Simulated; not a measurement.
# WS2: a line through a two-coordinate scan


Computed with an electronic-structure code (DFT PBE+D3(BJ), scalar-relativistic, plane waves, PAW, unless a step's input says otherwise).

32 further runs of the same task are left out: 32 set aside as unsound or not needed.

### Step 1. The structure to begin with

Symmetry: P6_3/mmc, No. 194, hexagonal system. The conventional cell has a = 3.154 Å, b = 3.154 Å, c = 12.143 Å, α = 90.00°, β = 90.00°, γ = 120.00°. W (site symmetry -6m2) has 6 S at 2.41 Å as nearest neighbours. S (site symmetry 3m) has 3 W at 2.41 Å as nearest neighbours.

Structure file:

```xyz
6
Lattice="3.1541 0.0000 0.0000 -1.5770 2.7315 0.0000 0.0000 0.0000 12.1428" Properties=species:S:1:pos:R:3 pbc="T T T"
W     0.0000    1.8210    9.1063
W     1.5770    0.9105    3.0365
S     0.0000    1.8210    1.4617
S     1.5770    0.9105    7.5315
S     0.0000    1.8210    4.6113
S     1.5770    0.9105   10.6810
```

It goes back to an entry of the Materials Project, which need not be the stable form.

This cell was relaxed beforehand with the same method: volume 17.44 Å³/atom, gap on the mesh 0.89 eV.

### Step 2. The scan

The energy is mapped over two normal modes frozen in (zone-centre modes of the cell shown).

- amplitude of mode 9 (294 cm⁻¹), largest displacement: 11 values from −0.105 to 0.105 Å
- amplitude of mode 11 (350 cm⁻¹), largest displacement: 11 values from −0.108 to 0.108 Å

Nothing else is relaxed (the cell and all other modes fixed). Energies count from the relaxed high-symmetry cell. Points are written as (first, second).

The modes come from a phonon run on the reference cell, made beforehand.

The patterns, per unit of each coordinate (Å):

```tsv
atom	x1	y1	z1	x2	y2	z2
W1	0.000	0.000	0.000	-0.005	0.000	0.000
W2	0.000	0.000	0.000	-0.346	0.000	0.000
S3	0.998	0.000	0.000	1.000	0.000	0.000
S4	1.000	0.000	0.000	0.008	0.000	0.000
S5	-1.000	0.000	0.000	0.997	0.000	0.000
S6	-0.998	0.000	0.000	0.008	0.000	0.000
```

### Step 3. Point (−0.105 Å, −0.065 Å)

File input.yaml:

```yaml
crystal:
  lattice:
    - [3.1540686901, 0.0, 0.0]
    - [-1.5770343451, 2.7315036109, 0.0]
    - [0.0, 0.0, 12.1427509846]
  atoms:
    - { symbol: W, position: [0.333442343, 0.6666666667, 0.7499331087] }
    - { symbol: W, position: [0.6737682391, 0.3333333333, 0.2500668913] }
    - { symbol: S, position: [0.2795733232, 0.6666666667, 0.1203774713] }
    - { symbol: S, position: [0.6332176374, 0.3333333333, 0.6202447091] }
    - { symbol: S, position: [0.3461400293, 0.6666666667, 0.3797552909] }
    - { symbol: S, position: [0.6997217421, 0.3333333333, 0.8796225287] }
basis:
  ecutwfc: 420
kpoints:
  mp_grid: { grid: [12, 12, 4] }
hamiltonian:
  xc: pbe
  dispersion: d3bj
scf:
  occupations: { method: gaussian, width: 0.05 }
output:
  forces: true
  stress: true
  eigenvalues: true
```

Started as:

```
dft run input.yaml --threads 2 --pin off --max-ram 4096MiB --backend cpu --events-out ev --progress --plain --runs-dir out
```

The program printed:

```text
Warning: RAYON_NUM_THREADS=2 ignored (pool sized by the plan → 2); use --threads N
Engine: dft, x86_64-unknown-linux-gnu
Pseudopotentials: kind: paw
Pseudopotential: W, paw, valence charge 14, recommended cutoff 420 eV (normal), W.paw
Pseudopotential: S, paw, valence charge 6, recommended cutoff 420 eV (normal), S.paw
Functional definition: PBE
  parameter kappa = 0.804
  parameter beta = 0.06672455060314922
  exchange = pbe_x(kappa = kappa, mu = beta*pi^2/3)
  correlation = pbe_c(beta = beta)
Crystal: 6 atoms, lattice volume = 104.614 Å³
Basis set: ecut = 420 eV, 2033 PW (Γ), exchange–correlation on 48×48×180 points (8 copies of the dense FFT grid, shifted against one another)
Bands: 32, of which v1, the nominal top of the filled ones, is band 26 counted from 1 (25 counted from 0)
Symmetry: 1 space group operations
Space group: P1 (ITA 1), of the structure as read, at distance tolerance 4.7e-5 Å
k-points: 292 of 576 (time reversal used)
Non-local potential: W, projectors of the file, l = 0: 3, l = 1: 2, l = 2: 2, l = 3: 1
Non-local potential: S, projectors of the file, l = 0: 2, l = 1: 2, l = 2: 2
PAW form: soft (Blöchl's): semilocal exchange-correlation on the pseudo side does not see the compensation charge
PAW one-centre angular grid: W, 590 points (default); XC on 64 Gauss nodes
PAW one-centre angular grid: S, 110 points (default); XC on 64 Gauss nodes
Initial density: superposition of atomic densities (neutral atoms: chi_scale 0, normalization atom), corrected by the library's trained network
Initial wavefunctions: pseudopotential atomic-orbital guess
Functional: x = pbe(κ = 0.804, μ = 0.2195149727645171), c = pbe(β = 0.06672455060314922)
SCF iter   1: F=—  HF=-24385.005436 eV  |F-HF|=—  |Δ(HF+E_count)|=         —  Δρ=5.12e-3  dr2=1.14e-2  ethr=1.77e-3  ⟨swp⟩=6.3  Hψ=43869  notcnv=0
preconditioner: auto → Resta (q_TF=auto, 2.428 Å⁻¹)  ε∞=7.7  [insulator: Δε(μ)=0.839 eV  Ē_g=8.421 eV  σ=0.050 eV  W_gap=1.00  n_scr=26 (ndim 8)  ℏωp=21.8 eV  f_vac=0.010  D(μ)=0.00/eV (n_scr^D=0)  ε∞_Penn≈7.7]
SCF iter   2: F=—  HF=-24385.010438 eV  |F-HF|=—  |Δ(HF+E_count)|=   5.00e-3  Δρ=2.87e-3  dr2=2.58e-3  ethr=2.20e-5  ⟨swp⟩=2.0  Hψ=14967  notcnv=0  defer=8
SCF iter   3: F=—  HF=-24385.014759 eV  |F-HF|=—  |Δ(HF+E_count)|=   4.32e-3  Δρ=7.05e-4  dr2=4.51e-4  ethr=4.96e-6  ⟨swp⟩=2.0  Hψ=13069  notcnv=0  defer=8
SCF iter   4: F=—  HF=-24385.014942 eV  |F-HF|=—  |Δ(HF+E_count)|=   1.83e-4  Δρ=1.02e-4  dr2=1.98e-5  ethr=8.67e-7  ⟨swp⟩=2.0  Hψ=12983  notcnv=0  defer=4
automatic band count: iteration 4 solves 31 bands in place of 32: the levels show a gap, and the empty bands left out lie too high to hold charge; the band table lists the bands solved (type scf.n_extra_bands for more)
SCF iter   5: F=—  HF=-24385.014999 eV  |F-HF|=—  |Δ(HF+E_count)|=   5.74e-5  Δρ=3.52e-5  dr2=1.61e-6  ethr=3.81e-8  ⟨swp⟩=2.0  Hψ=13115  notcnv=0  defer=4
SCF iter   6: F=—  HF=-24385.015000 eV  |F-HF|=—  |Δ(HF+E_count)|=   7.17e-7  Δρ=1.01e-5  dr2=1.99e-7  ethr=3.09e-9  ⟨swp⟩=2.0  Hψ=13762  notcnv=0  defer=4
SCF iter   7: F=—  HF=-24385.015000 eV  |F-HF|=—  |Δ(HF+E_count)|=   7.39e-8  Δρ=5.74e-6  dr2=1.00e-7  ethr=1.92e-10  ⟨swp⟩=7.7  Hψ=39402  notcnv=0
SCF iter   8: F=-24385.015000 eV  HF=-24385.015000 eV  |F-HF|=7.68e-10  |Δ(HF+E_count)|=   5.28e-9  Δρ=1.26e-6  dr2=3.47e-9  ethr=1.92e-10  ⟨swp⟩=4.3  Hψ=30344  notcnv=0
SCF 1 converged in 8 iterations: F = -24385.015000 eV  dr2 = 3.47e-9
SCF converged after 8 iterations
Free energy (F): -24385.015000 eV
Harris-Foulkes:  -24385.015000 eV  (|F-HF|=7.68e-10)
Internal energy: -24385.015000 eV  (E = F + TS)
E sigma→0 (E₀):  -24385.015000 eV
Fermi energy:    12.506477 eV
--- Per-component energies (eV) ---
  E_band       = -357.482978
  E_kinetic    = 1335.390663
  E_local      = -3365.100197  (includes V_loc(G=0)·N_el)
  E_nonlocal   = 115.023305
  E_hartree    = 1329.548597
  E_xc         = -925.387566
  E_vxc        = -831.539239  (∫ρ·V_xc dr)
  E_paw        = -19526.427334  (= ΣΔE_a)
  E_vpaw       = -270.357183  (= ΣTr[D̂ρ^β])
  E_aug_tail   = -0.000113  (compensation charges beyond the density's cutoff)
  E_ewald      = -3345.451112
  E_disp       = -2.611244  (pairwise vdW)
  E_smearing   = -0.000000  (= −TS)
  E_closure    = 0.000000  (closes the sum)
  Σ components = -24385.015000   (vs F -24385.015000, Δ=0.00e0)
--- Forces (eV/Å), atoms counted from 1 ---
  atom   1  W     -0.02694189     0.17803776     0.00702444
  atom   2  W     -1.84047437    -0.21710223     0.44276256
  atom   3  S      1.99119768     0.26367948    -0.45886385
  atom   4  S      1.07603578    -0.09330906    -0.14112028
  atom   5  S     -0.13976309    -0.03863482     0.01473614
  atom   6  S     -1.06005450    -0.09267104     0.13547035
  max |Σ_I F_I| component: 9.35e-6 eV/Å
--- Stress (GPa, compression-positive) ---
        0.611182       0.964929      -9.735807
        0.964929       0.622714      -0.690401
       -9.735807      -0.690401       1.864401
  P = ⅓ Tr σ = 1.0328 GPa (10.328 kbar)
--- Band table (eV; the first three rows and the last of 292) ---
  k-point 0: bands = ["-62.5194", "-62.5129", "-26.8273", "-26.8262", "-26.6458", "-26.6435", "-26.6405", "-26.6269", "-3.6446", "-3.3602", "-2.1355", "-1.6064", "4.3014", "5.5027", "7.9419", "8.4795", "8.5456", "8.5928", "8.7128", "9.4017", "9.7654", "9.8080", "10.2022", "10.6828", "10.8303", "12.0868", "13.7244", "14.1024", "14.1300", "14.1771", "14.5390"]
  k-point 1: bands = ["-62.5194", "-62.5129", "-26.8273", "-26.8262", "-26.6458", "-26.6435", "-26.6405", "-26.6269", "-3.6113", "-3.4135", "-2.0489", "-1.6784", "4.4411", "5.2656", "8.1902", "8.4771", "8.5456", "8.5994", "8.7694", "9.3996", "9.7429", "9.8072", "9.9951", "10.2505", "11.3622", "12.0143", "13.7237", "14.1025", "14.1312", "14.1854", "14.5548"]
  k-point 2: bands = ["-62.5194", "-62.5129", "-26.8273", "-26.8262", "-26.6458", "-26.6435", "-26.6405", "-26.6269", "-3.5228", "-3.5207", "-1.8589", "-1.8551", "4.8110", "4.8125", "8.4195", "8.4629", "8.5456", "8.6088", "9.1741", "9.1785", "9.4505", "9.7999", "9.8096", "10.2316", "11.7630", "11.7991", "13.7230", "14.1026", "14.1322", "14.1943", "14.5697"]
  k-point 291: bands = ["-62.5002", "-62.4939", "-27.0081", "-26.9893", "-26.7622", "-26.7576", "-26.7280", "-26.7276", "-1.3899", "-1.2919", "-1.0824", "-0.9660", "4.7787", "4.8661", "5.8857", "5.9676", "6.8629", "6.9366", "7.8112", "7.9517", "8.9294", "9.3742", "10.0783", "10.1769", "10.4532", "10.6819", "14.3360", "14.3841", "14.7117", "14.7971", "15.1391"]
```

Run time: 13 s. Hardware: 2 threads of AMD EPYC 9R45 (Zen 5), shared host; peak memory 0.94 GiB.

On the map this point reads 305 meV.

### Step 4. Grid point (−0.084 Å, −0.065 Å)

File input.yaml:

```yaml
crystal:
  lattice:
    - [3.1540686901, 0.0, 0.0]
    - [-1.5770343451, 2.7315036109, 0.0]
    - [0.0, 0.0, 12.1427509846]
  atoms:
    - { symbol: W, position: [0.3334400509, 0.6666666667, 0.7499331087] }
    - { symbol: W, position: [0.6737705312, 0.3333333333, 0.2500668913] }
    - { symbol: S, position: [0.2862163469, 0.6666666667, 0.1203774713] }
    - { symbol: S, position: [0.6398757042, 0.3333333333, 0.6202447091] }
    - { symbol: S, position: [0.3394819625, 0.6666666667, 0.3797552909] }
    - { symbol: S, position: [0.6930787185, 0.3333333333, 0.8796225287] }
basis:
  ecutwfc: 420
kpoints:
  mp_grid: { grid: [12, 12, 4] }
hamiltonian:
  xc: pbe
  dispersion: d3bj
scf:
  occupations: { method: gaussian, width: 0.05 }
output:
  forces: true
  stress: true
  eigenvalues: true
```

Started as:

```
dft run input.yaml --threads 2 --pin off --max-ram 4096MiB --backend cpu --events-out ev --progress --plain --runs-dir out
```

The program printed:

```text
Warning: RAYON_NUM_THREADS=2 ignored (pool sized by the plan → 2); use --threads N
[... 9 set-up lines as earlier in the session ...]
Crystal: 6 atoms, lattice volume = 104.614 Å³
Basis set: ecut = 420 eV, 2033 PW (Γ), exchange–correlation on 48×48×180 points (8 copies of the dense FFT grid, shifted against one another)
Bands: 32, of which v1, the nominal top of the filled ones, is band 26 counted from 1 (25 counted from 0)
[... 2 set-up lines as earlier in the session ...]
k-points: 292 of 576 (time reversal used)
[... 8 set-up lines as earlier in the session ...]
SCF iter   1: F=—  HF=-24385.085836 eV  |F-HF|=—  |Δ(HF+E_count)|=         —  Δρ=5.14e-3  dr2=1.11e-2  ethr=1.77e-3  ⟨swp⟩=6.3  Hψ=43846  notcnv=0
preconditioner: auto → Resta (q_TF=auto, 2.428 Å⁻¹)  ε∞=7.7  [insulator: Δε(μ)=0.844 eV  Ē_g=8.426 eV  σ=0.050 eV  W_gap=1.00  n_scr=26 (ndim 8)  ℏωp=21.8 eV  f_vac=0.010  D(μ)=0.00/eV (n_scr^D=0)  ε∞_Penn≈7.7]
SCF iter   2: F=—  HF=-24385.090969 eV  |F-HF|=—  |Δ(HF+E_count)|=   5.13e-3  Δρ=2.87e-3  dr2=2.56e-3  ethr=2.13e-5  ⟨swp⟩=2.0  Hψ=15008  notcnv=0  defer=12
SCF iter   3: F=—  HF=-24385.095300 eV  |F-HF|=—  |Δ(HF+E_count)|=   4.33e-3  Δρ=7.14e-4  dr2=4.20e-4  ethr=4.93e-6  ⟨swp⟩=2.0  Hψ=13073  notcnv=0  defer=12
SCF iter   4: F=—  HF=-24385.095488 eV  |F-HF|=—  |Δ(HF+E_count)|=   1.87e-4  Δρ=1.02e-4  dr2=2.06e-5  ethr=8.09e-7  ⟨swp⟩=2.0  Hψ=12978  notcnv=0  defer=7
automatic band count: iteration 4 solves 31 bands in place of 32: the levels show a gap, and the empty bands left out lie too high to hold charge; the band table lists the bands solved (type scf.n_extra_bands for more)
SCF iter   5: F=—  HF=-24385.095543 eV  |F-HF|=—  |Δ(HF+E_count)|=   5.53e-5  Δρ=3.55e-5  dr2=1.63e-6  ethr=3.96e-8  ⟨swp⟩=2.0  Hψ=12885  notcnv=0  defer=7
SCF iter   6: F=—  HF=-24385.095544 eV  |F-HF|=—  |Δ(HF+E_count)|=   7.04e-7  Δρ=1.08e-5  dr2=2.80e-7  ethr=3.14e-9  ⟨swp⟩=2.0  Hψ=13962  notcnv=0  defer=7
SCF iter   7: F=—  HF=-24385.095544 eV  |F-HF|=—  |Δ(HF+E_count)|=   6.76e-8  Δρ=6.49e-6  dr2=1.39e-7  ethr=1.92e-10  ⟨swp⟩=7.8  Hψ=39924  notcnv=0
SCF iter   8: F=-24385.095544 eV  HF=-24385.095544 eV  |F-HF|=4.91e-10  |Δ(HF+E_count)|=   3.55e-9  Δρ=1.18e-6  dr2=2.30e-9  ethr=1.92e-10  ⟨swp⟩=4.5  Hψ=30709  notcnv=0
SCF 1 converged in 8 iterations: F = -24385.095544 eV  dr2 = 2.30e-9
SCF converged after 8 iterations
Free energy (F): -24385.095544 eV
Harris-Foulkes:  -24385.095544 eV  (|F-HF|=4.91e-10)
Internal energy: -24385.095544 eV  (E = F + TS)
E sigma→0 (E₀):  -24385.095544 eV
Fermi energy:    12.499903 eV
--- Per-component energies (eV) ---
  E_band       = -357.470264
  E_kinetic    = 1335.184257
  E_local      = -3364.040902  (includes V_loc(G=0)·N_el)
  E_nonlocal   = 114.972090
  E_hartree    = 1329.116795
  E_xc         = -925.347925
  E_vxc        = -831.489273  (∫ρ·V_xc dr)
  E_paw        = -19526.402280  (= ΣΔE_a)
  E_vpaw       = -270.331550  (= ΣTr[D̂ρ^β])
  E_aug_tail   = -0.000115  (compensation charges beyond the density's cutoff)
  E_ewald      = -3345.966295
  E_disp       = -2.611169  (pairwise vdW)
  E_smearing   = -0.000000  (= −TS)
  E_closure    = 0.000000  (closes the sum)
  Σ components = -24385.095544   (vs F -24385.095544, Δ=0.00e0)
--- Forces (eV/Å), atoms counted from 1 ---
  atom   1  W     -0.02648410     0.11390036     0.00561559
  atom   2  W     -1.84435607    -0.15355157     0.35420340
  atom   3  S      1.78114199     0.20044309    -0.36474167
  atom   4  S      0.86297532    -0.05972899    -0.09043294
  atom   5  S      0.07416550    -0.04176328     0.00904895
  atom   6  S     -0.84744291    -0.05929958     0.08631746
  max |Σ_I F_I| component: 1.08e-5 eV/Å
--- Stress (GPa, compression-positive) ---
        0.449522       0.967544      -7.796406
        0.967544       0.468523      -0.553087
       -7.796406      -0.553087       1.352686
  P = ⅓ Tr σ = 0.7569 GPa (7.569 kbar)
--- Band table (eV; the first three rows and the last of 292) ---
  k-point 0: bands = ["-62.5209", "-62.5145", "-26.8266", "-26.8255", "-26.6459", "-26.6430", "-26.6411", "-26.6273", "-3.6436", "-3.3596", "-2.1346", "-1.6060", "4.3017", "5.5031", "7.9817", "8.4839", "8.5508", "8.5894", "8.6900", "9.4079", "9.7801", "9.8103", "10.2129", "10.6731", "10.8088", "12.0776", "13.7653", "14.1293", "14.1774", "14.2093", "14.5062"]
  k-point 1: bands = ["-62.5209", "-62.5145", "-26.8266", "-26.8255", "-26.6459", "-26.6430", "-26.6411", "-26.6273", "-3.6103", "-3.4128", "-2.0482", "-1.6779", "4.4415", "5.2662", "8.2402", "8.4856", "8.5507", "8.6031", "8.7296", "9.4062", "9.7621", "9.8091", "9.9783", "10.2488", "11.3509", "12.0049", "13.7645", "14.1326", "14.1788", "14.2164", "14.5234"]
  k-point 2: bands = ["-62.5209", "-62.5145", "-26.8266", "-26.8255", "-26.6459", "-26.6430", "-26.6411", "-26.6273", "-3.5218", "-3.5200", "-1.8583", "-1.8546", "4.8115", "4.8131", "8.4415", "8.4941", "8.5507", "8.6248", "9.1474", "9.1619", "9.4474", "9.8021", "9.8108", "10.2354", "11.7568", "11.7859", "13.7637", "14.1354", "14.1802", "14.2248", "14.5427"]
  k-point 291: bands = ["-62.5017", "-62.4955", "-27.0079", "-26.9893", "-26.7610", "-26.7570", "-26.7290", "-26.7279", "-1.3891", "-1.2964", "-1.0735", "-0.9637", "4.7758", "4.8627", "5.8910", "5.9715", "6.8665", "6.9400", "7.8140", "7.9561", "8.9829", "9.3547", "10.0711", "10.1689", "10.4348", "10.6614", "14.3430", "14.3920", "14.7299", "14.7985", "15.1456"]
```

Run time: 14 s. Hardware: 2 threads of AMD EPYC 9R45 (Zen 5), shared host; peak memory 0.96 GiB.

On the map this point reads 225 meV.

(Continued in part 2 of 2.)
